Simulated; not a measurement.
**CuCH₃ (singlet): B3LYP, r2SCAN0 over a scan of the distance Cu1–C2, def2-SVP**

How well do these functionals follow the top wave-function level for CuCH₃ (singlet) over a scan of the distance Cu1–C2?

The runs use an electronic-structure code, Gaussian basis; def2-SVP, all electrons in the functionals.

Plan: B3LYP, r2SCAN0, at 1.534 Å; 1.727 Å; 1.901 Å; 2.131 Å; 2.373 Å; 2.585 Å; 3.041 Å; 3.552 Å; 4.088 Å; 5.069 Å; 6.430 Å.

17 further runs of the same task are left out: 17 that didn't finish.

### Step 1. What is computed

The geometry derives from a PBE0/def2-TZVP stationary point (not a proven minimum). One bond is set to the value named and the two fragments are kept rigid.

5 atoms, charge 0, spin multiplicity 1.

Atoms are counted from 1 here; the program's logs count them from 0.

Bond lengths: Cu1–C2 1.901 Å, C2–H3 1.091 Å, C2–H4 1.091 Å, C2–H5 1.091 Å. Angles: Cu1–C2–H3 108.7°, Cu1–C2–H4 108.7°, Cu1–C2–H5 108.7°, H3–C2–H4 110.2°, H3–C2–H5 110.2°, H4–C2–H5 110.2°.

As a file:

```xyz
5
charge 0, multiplicity 1
Cu   -0.37716    0.00291    0.00232
C     1.52364   -0.01176   -0.00936
H     1.86620   -1.04790   -0.00637
H     1.88364    0.50667    0.88092
H     1.87258    0.49785   -0.90907
```

No dispersion term is added. B3LYP takes the VWN-RPA correlation.

The geometry shown and the zero of energy belong to the point 1.901 Å. The yardstick, RCCSDT(Q), and other wave-function levels (R restricted, U unrestricted, valence and pair active spaces) come from earlier runs.

### Step 2. B3LYP, 1.534 Å

Contents of in.yaml:

```yaml
crystal:
  periodic: [false, false, false]
  atoms:
    - {symbol: Cu, position_ang: [-0.306968, 0.002369, 0.001885]}
    - {symbol: C, position_ang: [1.226958, -0.009467, -0.007534]}
    - {symbol: H, position_ang: [1.569516, -1.045611, -0.004544]}
    - {symbol: H, position_ang: [1.586959, 0.508959, 0.882738]}
    - {symbol: H, position_ang: [1.575900, 0.500138, -0.907251]}
basis:
  gaussian: {orbitals: def2-SVP}
hamiltonian: {xc: {name: B3LYP}}
```

Launch:

```sh
$ dft run in.yaml --threads 1 --pin off --events-out ev --progress --plain --max-ram 2393MiB
```

Log:

```text
Functional definition: B3LYP
  name "B3LYP"
  cite "Stephens, Devlin, Chabalowski & Frisch, J. Phys. Chem. 98, 11623 (1994) doi:10.1021/j100096a001"
  cite "Becke, Phys. Rev. A 38, 3098 (1988) doi:10.1103/PhysRevA.38.3098"
  cite "Lee, Yang & Parr, Phys. Rev. B 37, 785 (1988) doi:10.1103/PhysRevB.37.785"
  cite "Vosko, Wilk & Nusair, Can. J. Phys. 58, 1200 (1980) doi:10.1139/p80-159"
  parameter a0 = 0.2
  parameter ax = 0.72
  parameter ac = 0.81
  exchange = (1 - a0 - ax)*slater_x + ax*b88_x + a0*exact_x
  correlation = (1 - ac)*vwn_rpa_c + ac*lyp_c
652 factors; integrals over basis functions are off by at most 1.1e-3 eV
mean field evaluation 1: about -45708.4625 eV, gradient 6.8e1 eV
mean field evaluation 2: about -45679.3478 eV, gradient 1.5e2 eV
mean field evaluation 4: about -45717.9880 eV, gradient 1.8e1 eV
mean field evaluation 8: about -45718.5177 eV, gradient 1.0e0 eV
mean field evaluation 16: about -45718.5198 eV, gradient 5.0e-5 eV
mean field -45718.51981688 eV, -1680.1246141445 hartree, gradient 5.0e-5 eV, S^2 0.000000; 0 other end points of the search recorded, 0 dependent functions left out
reference -45718.52002259 eV, -1680.1246217044 hartree; 19, 19 occupied and 41, 41 virtual orbitals, 652 factors
Total energy: -45718.52002259 eV, -1680.1246217044 hartree
```

Run time: 1.6 s. Hardware: 1 thread of Arm Neoverse V1, shared host.

### Step 3. B3LYP, 1.727 Å

Contents of in.yaml:

```yaml
crystal:
  periodic: [false, false, false]
  atoms:
    - {symbol: Cu, position_ang: [-0.343892, 0.002653, 0.002112]}
    - {symbol: C, position_ang: [1.383024, -0.010671, -0.008492]}
    - {symbol: H, position_ang: [1.725582, -1.046815, -0.005502]}
    - {symbol: H, position_ang: [1.743025, 0.507755, 0.881780]}
    - {symbol: H, position_ang: [1.731966, 0.498934, -0.908209]}
basis:
  gaussian: {orbitals: def2-SVP}
hamiltonian: {xc: {name: B3LYP}}
```

Same command.

Log, shortened:

```text
Functional definition: B3LYP
  name "B3LYP"
  cite "Stephens, Devlin, Chabalowski & Frisch, J. Phys. Chem. 98, 11623 (1994) doi:10.1021/j100096a001"
  cite "Becke, Phys. Rev. A 38, 3098 (1988) doi:10.1103/PhysRevA.38.3098"
  cite "Lee, Yang & Parr, Phys. Rev. B 37, 785 (1988) doi:10.1103/PhysRevB.37.785"
  cite "Vosko, Wilk & Nusair, Can. J. Phys. 58, 1200 (1980) doi:10.1139/p80-159"
[...]
652 factors; integrals over basis functions are off by at most 1.2e-3 eV
[...]
mean field -45719.87530504 eV, -1680.1744274156 hartree, gradient 4.5e-5 eV, S^2 0.000000; 0 other end points of the search recorded, 0 dependent functions left out
reference -45719.87550907 eV, -1680.1744349135 hartree; 19, 19 occupied and 41, 41 virtual orbitals, 652 factors
Total energy: -45719.87550907 eV, -1680.1744349135 hartree
```

Run time: 1.6 s. Hardware: 1 thread of Arm Neoverse V1, shared host.

### Step 4. B3LYP, 1.901 Å

Contents of in.yaml:

```yaml
crystal:
  periodic: [false, false, false]
  atoms:
    - {symbol: Cu, position_ang: [-0.377161, 0.002910, 0.002316]}
    - {symbol: C, position_ang: [1.523640, -0.011756, -0.009355]}
    - {symbol: H, position_ang: [1.866198, -1.047900, -0.006366]}
    - {symbol: H, position_ang: [1.883641, 0.506670, 0.880916]}
    - {symbol: H, position_ang: [1.872582, 0.497849, -0.909073]}
basis:
  gaussian: {orbitals: def2-SVP}
hamiltonian: {xc: {name: B3LYP}}
```

Same command.

Log, shortened:

```text
Functional definition: B3LYP
  name "B3LYP"
  cite "Stephens, Devlin, Chabalowski & Frisch, J. Phys. Chem. 98, 11623 (1994) doi:10.1021/j100096a001"
  cite "Becke, Phys. Rev. A 38, 3098 (1988) doi:10.1103/PhysRevA.38.3098"
  cite "Lee, Yang & Parr, Phys. Rev. B 37, 785 (1988) doi:10.1103/PhysRevB.37.785"
  cite "Vosko, Wilk & Nusair, Can. J. Phys. 58, 1200 (1980) doi:10.1139/p80-159"
[...]
652 factors; integrals over basis functions are off by at most 1.2e-3 eV
[...]
mean field -45720.13979345 eV, -1680.1841471855 hartree, gradient 8.2e-5 eV, S^2 0.000000; 0 other end points of the search recorded, 0 dependent functions left out
reference -45720.13999877 eV, -1680.1841547307 hartree; 19, 19 occupied and 41, 41 virtual orbitals, 652 factors
Total energy: -45720.13999877 eV, -1680.1841547307 hartree
```

Wall time 1.6 s (1 thread of Arm Neoverse V1, shared host).

### Step 5. B3LYP, 2.131 Å

Contents of in.yaml:

```yaml
crystal:
  periodic: [false, false, false]
  atoms:
    - {symbol: Cu, position_ang: [-0.421184, 0.003250, 0.002586]}
    - {symbol: C, position_ang: [1.709712, -0.013192, -0.010498]}
    - {symbol: H, position_ang: [2.052271, -1.049336, -0.007508]}
    - {symbol: H, position_ang: [2.069713, 0.505234, 0.879774]}
    - {symbol: H, position_ang: [2.058655, 0.496413, -0.910215]}
basis:
  gaussian: {orbitals: def2-SVP}
hamiltonian: {xc: {name: B3LYP}}
```

Same command.

Log, shortened:

```text
Functional definition: B3LYP
  name "B3LYP"
  cite "Stephens, Devlin, Chabalowski & Frisch, J. Phys. Chem. 98, 11623 (1994) doi:10.1021/j100096a001"
  cite "Becke, Phys. Rev. A 38, 3098 (1988) doi:10.1103/PhysRevA.38.3098"
  cite "Lee, Yang & Parr, Phys. Rev. B 37, 785 (1988) doi:10.1103/PhysRevB.37.785"
  cite "Vosko, Wilk & Nusair, Can. J. Phys. 58, 1200 (1980) doi:10.1139/p80-159"
[...]
652 factors; integrals over basis functions are off by at most 1.2e-3 eV
[...]
mean field -45719.90035962 eV, -1680.1753481546 hartree, gradient 2.3e-5 eV, S^2 0.000000; 0 other end points of the search recorded, 0 dependent functions left out
reference -45719.90056725 eV, -1680.1753557849 hartree; 19, 19 occupied and 41, 41 virtual orbitals, 652 factors
Total energy: -45719.90056725 eV, -1680.1753557849 hartree
```

Wall time 1.6 s (1 thread of Arm Neoverse V1, shared host).

From 1.901 Å: +5.5 kcal/mol.

### Step 6. B3LYP, 2.373 Å

Contents of in.yaml:

```yaml
crystal:
  periodic: [false, false, false]
  atoms:
    - {symbol: Cu, position_ang: [-0.467483, 0.003607, 0.002870]}
    - {symbol: C, position_ang: [1.905402, -0.014702, -0.011699]}
    - {symbol: H, position_ang: [2.247960, -1.050846, -0.008710]}
    - {symbol: H, position_ang: [2.265403, 0.503724, 0.878572]}
    - {symbol: H, position_ang: [2.254344, 0.494903, -0.911417]}
basis:
  gaussian: {orbitals: def2-SVP}
magnetization: {spin_polarized: true, initial_magnetization: 0}
hamiltonian: {xc: {name: B3LYP}}
```

The command is unchanged.

Log, shortened:

```text
Functional definition: B3LYP
  name "B3LYP"
  cite "Stephens, Devlin, Chabalowski & Frisch, J. Phys. Chem. 98, 11623 (1994) doi:10.1021/j100096a001"
  cite "Becke, Phys. Rev. A 38, 3098 (1988) doi:10.1103/PhysRevA.38.3098"
  cite "Lee, Yang & Parr, Phys. Rev. B 37, 785 (1988) doi:10.1103/PhysRevB.37.785"
  cite "Vosko, Wilk & Nusair, Can. J. Phys. 58, 1200 (1980) doi:10.1139/p80-159"
[...]
652 factors; integrals over basis functions are off by at most 1.1e-3 eV
[...]
mean field -45719.39801710 eV, -1680.1568874074 hartree, gradient 2.0e-5 eV, S^2 0.000000; 1 other end points of the search recorded, 0 dependent functions left out
reference -45719.39822883 eV, -1680.1568951883 hartree; 19, 19 occupied and 41, 41 virtual orbitals, 652 factors
Total energy: -45719.39822883 eV, -1680.1568951883 hartree
```

It took 3.9 s on 1 thread of Arm Neoverse V1, shared host.

From the report: ⟨S²⟩ of the determinant 0.000 (pure singlet: 0.00).

From 1.901 Å: +17.1 kcal/mol.

### Step 7. B3LYP, 2.585 Å

Contents of in.yaml:

```yaml
crystal:
  periodic: [false, false, false]
  atoms:
    - {symbol: Cu, position_ang: [-0.508042, 0.003920, 0.003119]}
    - {symbol: C, position_ang: [2.076832, -0.016024, -0.012752]}
    - {symbol: H, position_ang: [2.419391, -1.052169, -0.009762]}
    - {symbol: H, position_ang: [2.436833, 0.502401, 0.877520]}
    - {symbol: H, position_ang: [2.425775, 0.493581, -0.912469]}
basis:
  gaussian: {orbitals: def2-SVP}
magnetization: {spin_polarized: true, initial_magnetization: 0}
hamiltonian: {xc: {name: B3LYP}}
```

The command is unchanged.

Log, shortened:

```text
Functional definition: B3LYP
  name "B3LYP"
  cite "Stephens, Devlin, Chabalowski & Frisch, J. Phys. Chem. 98, 11623 (1994) doi:10.1021/j100096a001"
  cite "Becke, Phys. Rev. A 38, 3098 (1988) doi:10.1103/PhysRevA.38.3098"
  cite "Lee, Yang & Parr, Phys. Rev. B 37, 785 (1988) doi:10.1103/PhysRevB.37.785"
  cite "Vosko, Wilk & Nusair, Can. J. Phys. 58, 1200 (1980) doi:10.1139/p80-159"
[...]
652 factors; integrals over basis functions are off by at most 1.1e-3 eV
[...]
mean field -45718.92270490 eV, -1680.1394200063 hartree, gradient 1.5e-5 eV, S^2 0.000000; 2 other end points of the search recorded, 0 dependent functions left out
reference -45718.92291991 eV, -1680.1394279077 hartree; 19, 19 occupied and 41, 41 virtual orbitals, 652 factors
Total energy: -45718.92291991 eV, -1680.1394279077 hartree
```

It took 4.2 s on 1 thread of Arm Neoverse V1, shared host.

From the report: ⟨S²⟩ of the determinant 0.000 (pure singlet: 0.00).

From 1.901 Å: +28.1 kcal/mol.

### Step 8. B3LYP, 3.041 Å

Contents of in.yaml:

```yaml
crystal:
  periodic: [false, false, false]
  atoms:
    - {symbol: Cu, position_ang: [-0.595282, 0.004593, 0.003655]}
    - {symbol: C, position_ang: [2.445570, -0.018870, -0.015016]}
    - {symbol: H, position_ang: [2.788128, -1.055014, -0.012026]}
    - {symbol: H, position_ang: [2.805571, 0.499556, 0.875256]}
    - {symbol: H, position_ang: [2.794512, 0.490735, -0.914734]}
basis:
  gaussian: {orbitals: def2-SVP}
magnetization: {spin_polarized: true, initial_magnetization: 0}
hamiltonian: {xc: {name: B3LYP}}
```

Launched as before.

Log, shortened:

```text
Functional definition: B3LYP
  name "B3LYP"
  cite "Stephens, Devlin, Chabalowski & Frisch, J. Phys. Chem. 98, 11623 (1994) doi:10.1021/j100096a001"
  cite "Becke, Phys. Rev. A 38, 3098 (1988) doi:10.1103/PhysRevA.38.3098"
  cite "Lee, Yang & Parr, Phys. Rev. B 37, 785 (1988) doi:10.1103/PhysRevB.37.785"
  cite "Vosko, Wilk & Nusair, Can. J. Phys. 58, 1200 (1980) doi:10.1139/p80-159"
[...]
655 factors; integrals over basis functions are off by at most 4.3e-4 eV
[...]
mean field -45718.07568401 eV, -1680.1082925626 hartree, gradient 2.7e-5 eV, S^2 0.389424; 6 other end points of the search recorded, 0 dependent functions left out
reference -45718.07590861 eV, -1680.1083008167 hartree; 19, 19 occupied and 41, 41 virtual orbitals, 655 factors
Total energy: -45718.07590861 eV, -1680.1083008167 hartree
```

It took 8 s on 1 thread of Arm Neoverse V1, shared host.

From the report: ⟨S²⟩ of the determinant 0.389 (pure singlet: 0.00).

From 1.901 Å: +47.6 kcal/mol.

### Step 9. B3LYP, 3.552 Å

Contents of in.yaml:

```yaml
crystal:
  periodic: [false, false, false]
  atoms:
    - {symbol: Cu, position_ang: [-0.693045, 0.005347, 0.004255]}
    - {symbol: C, position_ang: [2.858782, -0.022058, -0.017553]}
    - {symbol: H, position_ang: [3.201340, -1.058202, -0.014564]}
    - {symbol: H, position_ang: [3.218783, 0.496368, 0.872718]}
    - {symbol: H, position_ang: [3.207724, 0.487547, -0.917271]}
basis:
  gaussian: {orbitals: def2-SVP}
magnetization: {spin_polarized: true, initial_magnetization: 0}
hamiltonian: {xc: {name: B3LYP}}
```

The command is unchanged.

Log, shortened:

```text
Functional definition: B3LYP
  name "B3LYP"
  cite "Stephens, Devlin, Chabalowski & Frisch, J. Phys. Chem. 98, 11623 (1994) doi:10.1021/j100096a001"
  cite "Becke, Phys. Rev. A 38, 3098 (1988) doi:10.1103/PhysRevA.38.3098"
  cite "Lee, Yang & Parr, Phys. Rev. B 37, 785 (1988) doi:10.1103/PhysRevB.37.785"
  cite "Vosko, Wilk & Nusair, Can. J. Phys. 58, 1200 (1980) doi:10.1139/p80-159"
[...]
655 factors; integrals over basis functions are off by at most 4.3e-4 eV
[...]
mean field -45717.62559525 eV, -1680.0917521057 hartree, gradient 2.2e-5 eV, S^2 0.771426; 10 other end points of the search recorded, 0 dependent functions left out
reference -45717.62582691 eV, -1680.0917606192 hartree; 19, 19 occupied and 41, 41 virtual orbitals, 655 factors
Total energy: -45717.62582691 eV, -1680.0917606192 hartree
```

Wall time 9.5 s (1 thread of Arm Neoverse V1, shared host).

From the report: ⟨S²⟩ of the determinant 0.771 (pure singlet: 0.00). The determinant is far from a pure spin state, so its energy mixes those of several spin states (harmless only where they are near-degenerate, as at dissociation).

From 1.901 Å: +58.0 kcal/mol.

### Step 10. B3LYP, 4.088 Å

Contents of in.yaml:

```yaml
crystal:
  periodic: [false, false, false]
  atoms:
    - {symbol: Cu, position_ang: [-0.795591, 0.006139, 0.004885]}
    - {symbol: C, position_ang: [3.292210, -0.025402, -0.020214]}
    - {symbol: H, position_ang: [3.634768, -1.061546, -0.017225]}
    - {symbol: H, position_ang: [3.652211, 0.493024, 0.870057]}
    - {symbol: H, position_ang: [3.641152, 0.484203, -0.919932]}
basis:
  gaussian: {orbitals: def2-SVP}
magnetization: {spin_polarized: true, initial_magnetization: 0}
hamiltonian: {xc: {name: B3LYP}}
```

Same command.

Log, shortened:

```text
Functional definition: B3LYP
  name "B3LYP"
  cite "Stephens, Devlin, Chabalowski & Frisch, J. Phys. Chem. 98, 11623 (1994) doi:10.1021/j100096a001"
  cite "Becke, Phys. Rev. A 38, 3098 (1988) doi:10.1103/PhysRevA.38.3098"
  cite "Lee, Yang & Parr, Phys. Rev. B 37, 785 (1988) doi:10.1103/PhysRevB.37.785"
  cite "Vosko, Wilk & Nusair, Can. J. Phys. 58, 1200 (1980) doi:10.1139/p80-159"
[...]
656 factors; integrals over basis functions are off by at most 4.3e-4 eV
[...]
mean field -45717.44529569 eV, -1680.0851262192 hartree, gradient 3.1e-5 eV, S^2 0.923682; 10 other end points of the search recorded, 0 dependent functions left out
reference -45717.44553501 eV, -1680.0851350142 hartree; 19, 19 occupied and 41, 41 virtual orbitals, 656 factors
Total energy: -45717.44553501 eV, -1680.0851350142 hartree
```

Run time: 11 s. Hardware: 1 thread of Arm Neoverse V1, shared host.

From the report: ⟨S²⟩ of the determinant 0.924 (pure singlet: 0.00). The determinant is far from a pure spin state, so its energy mixes those of several spin states (harmless only where they are near-degenerate, as at dissociation).

From 1.901 Å: +62.1 kcal/mol.

### Step 11. B3LYP, 5.069 Å

Contents of in.yaml:

```yaml
crystal:
  periodic: [false, false, false]
  atoms:
    - {symbol: Cu, position_ang: [-4.265303, 0.032910, 0.026189]}
    - {symbol: C, position_ang: [0.803451, -0.006199, -0.004933]}
    - {symbol: H, position_ang: [1.146009, -1.042343, -0.001944]}
    - {symbol: H, position_ang: [1.163452, 0.512227, 0.885338]}
    - {symbol: H, position_ang: [1.152393, 0.503406, -0.904651]}
basis:
  gaussian: {orbitals: def2-SVP}
magnetization: {spin_polarized: true, initial_magnetization: 0}
hamiltonian: {xc: {name: B3LYP}}
```

The command is unchanged.

Log, shortened:

```text
Functional definition: B3LYP
  name "B3LYP"
  cite "Stephens, Devlin, Chabalowski & Frisch, J. Phys. Chem. 98, 11623 (1994) doi:10.1021/j100096a001"
  cite "Becke, Phys. Rev. A 38, 3098 (1988) doi:10.1103/PhysRevA.38.3098"
  cite "Lee, Yang & Parr, Phys. Rev. B 37, 785 (1988) doi:10.1103/PhysRevB.37.785"
  cite "Vosko, Wilk & Nusair, Can. J. Phys. 58, 1200 (1980) doi:10.1139/p80-159"
[...]
655 factors; integrals over basis functions are off by at most 4.3e-4 eV
[...]
mean field -45717.36564723 eV, -1680.0821991924 hartree, gradient 2.4e-5 eV, S^2 0.993752; 10 other end points of the search recorded, 0 dependent functions left out
reference -45717.36590014 eV, -1680.0822084864 hartree; 19, 19 occupied and 41, 41 virtual orbitals, 655 factors
Total energy: -45717.36590014 eV, -1680.0822084864 hartree
```

Run time: 10 s. Hardware: 1 thread of Arm Neoverse V1, shared host.

From the report: ⟨S²⟩ of the determinant 0.994 (pure singlet: 0.00). The determinant is far from a pure spin state, so its energy mixes those of several spin states (harmless only where they are near-degenerate, as at dissociation).

From 1.901 Å: +64.0 kcal/mol.

### Step 12. B3LYP, 6.430 Å

Contents of in.yaml:

```yaml
crystal:
  periodic: [false, false, false]
  atoms:
    - {symbol: Cu, position_ang: [-5.354050, 0.041310, 0.032874]}
    - {symbol: C, position_ang: [1.075637, -0.008299, -0.006604]}
    - {symbol: H, position_ang: [1.418195, -1.044443, -0.003615]}
    - {symbol: H, position_ang: [1.435638, 0.510127, 0.883667]}
    - {symbol: H, position_ang: [1.424579, 0.501306, -0.906322]}
basis:
  gaussian: {orbitals: def2-SVP}
magnetization: {spin_polarized: true, initial_magnetization: 0}
hamiltonian: {xc: {name: B3LYP}}
```

Launched as before.

Log, shortened:

```text
Functional definition: B3LYP
  name "B3LYP"
  cite "Stephens, Devlin, Chabalowski & Frisch, J. Phys. Chem. 98, 11623 (1994) doi:10.1021/j100096a001"
  cite "Becke, Phys. Rev. A 38, 3098 (1988) doi:10.1103/PhysRevA.38.3098"
  cite "Lee, Yang & Parr, Phys. Rev. B 37, 785 (1988) doi:10.1103/PhysRevB.37.785"
  cite "Vosko, Wilk & Nusair, Can. J. Phys. 58, 1200 (1980) doi:10.1139/p80-159"
[...]
655 factors; integrals over basis functions are off by at most 4.3e-4 eV
[...]
mean field -45717.35435785 eV, -1680.0817843151 hartree, gradient 2.1e-5 eV, S^2 1.002444; 9 other end points of the search recorded, 0 dependent functions left out
reference -45717.35463041 eV, -1680.0817943317 hartree; 19, 19 occupied and 41, 41 virtual orbitals, 655 factors
Total energy: -45717.35463041 eV, -1680.0817943317 hartree
```

Run time: 8 s. Hardware: 1 thread of Arm Neoverse V1, shared host.

From the report: ⟨S²⟩ of the determinant 1.002 (pure singlet: 0.00). The determinant is far from a pure spin state, so its energy mixes those of several spin states (harmless only where they are near-degenerate, as at dissociation).

From 1.901 Å: +64.2 kcal/mol.

### Step 13. r2SCAN0, 1.534 Å

Contents of in.yaml:

```yaml
crystal:
  periodic: [false, false, false]
  atoms:
    - {symbol: Cu, position_ang: [-0.306968, 0.002369, 0.001885]}
    - {symbol: C, position_ang: [1.226958, -0.009467, -0.007534]}
    - {symbol: H, position_ang: [1.569516, -1.045611, -0.004544]}
    - {symbol: H, position_ang: [1.586959, 0.508959, 0.882738]}
    - {symbol: H, position_ang: [1.575900, 0.500138, -0.907251]}
basis:
  gaussian: {orbitals: def2-SVP}
hamiltonian: {xc: {name: r2SCAN0}}
```

Launched as before.

Log, shortened:

```text
Functional definition: r2SCAN0
  name "r2SCAN0"
  cite "Bursch, Neugebauer, Ehlert & Grimme, J. Chem. Phys. 156, 134105 (2022) doi:10.1063/5.0086040"
  cite "Furness, Kaplan, Ning, Perdew & Sun, J. Phys. Chem. Lett. 11, 8208 (2020) doi:10.1021/acs.jpclett.0c02405"
  cite "Furness, Kaplan, Ning, Perdew & Sun, J. Phys. Chem. Lett. 11, 9248 (2020) doi:10.1021/acs.jpclett.0c03077"
  parent r2scan
[...]
652 factors; integrals over basis functions are off by at most 1.1e-3 eV
[...]
mean field -45714.55946271 eV, -1679.9790738133 hartree, gradient 3.7e-5 eV, S^2 0.000000; 0 other end points of the search recorded, 0 dependent functions left out
reference -45714.55947352 eV, -1679.9790742104 hartree; 19, 19 occupied and 41, 41 virtual orbitals, 652 factors
Total energy: -45714.55947352 eV, -1679.9790742104 hartree
```

Wall time 3 s (1 thread of Arm Neoverse V1, shared host).

### Step 14. r2SCAN0, 1.727 Å

Contents of in.yaml:

```yaml
crystal:
  periodic: [false, false, false]
  atoms:
    - {symbol: Cu, position_ang: [-0.343892, 0.002653, 0.002112]}
    - {symbol: C, position_ang: [1.383024, -0.010671, -0.008492]}
    - {symbol: H, position_ang: [1.725582, -1.046815, -0.005502]}
    - {symbol: H, position_ang: [1.743025, 0.507755, 0.881780]}
    - {symbol: H, position_ang: [1.731966, 0.498934, -0.908209]}
basis:
  gaussian: {orbitals: def2-SVP}
hamiltonian: {xc: {name: r2SCAN0}}
```

Same command.

Log, shortened:

```text
Functional definition: r2SCAN0
  name "r2SCAN0"
  cite "Bursch, Neugebauer, Ehlert & Grimme, J. Chem. Phys. 156, 134105 (2022) doi:10.1063/5.0086040"
  cite "Furness, Kaplan, Ning, Perdew & Sun, J. Phys. Chem. Lett. 11, 8208 (2020) doi:10.1021/acs.jpclett.0c02405"
  cite "Furness, Kaplan, Ning, Perdew & Sun, J. Phys. Chem. Lett. 11, 9248 (2020) doi:10.1021/acs.jpclett.0c03077"
  parent r2scan
[...]
652 factors; integrals over basis functions are off by at most 1.2e-3 eV
[...]
mean field -45715.86659199 eV, -1680.0271099282 hartree, gradient 1.3e-5 eV, S^2 0.000000; 0 other end points of the search recorded, 0 dependent functions left out
reference -45715.86660232 eV, -1680.0271103079 hartree; 19, 19 occupied and 41, 41 virtual orbitals, 652 factors
Total energy: -45715.86660232 eV, -1680.0271103079 hartree
```

It took 3.3 s on 1 thread of Arm Neoverse V1, shared host.

(Part 1 of 2 ends here.)
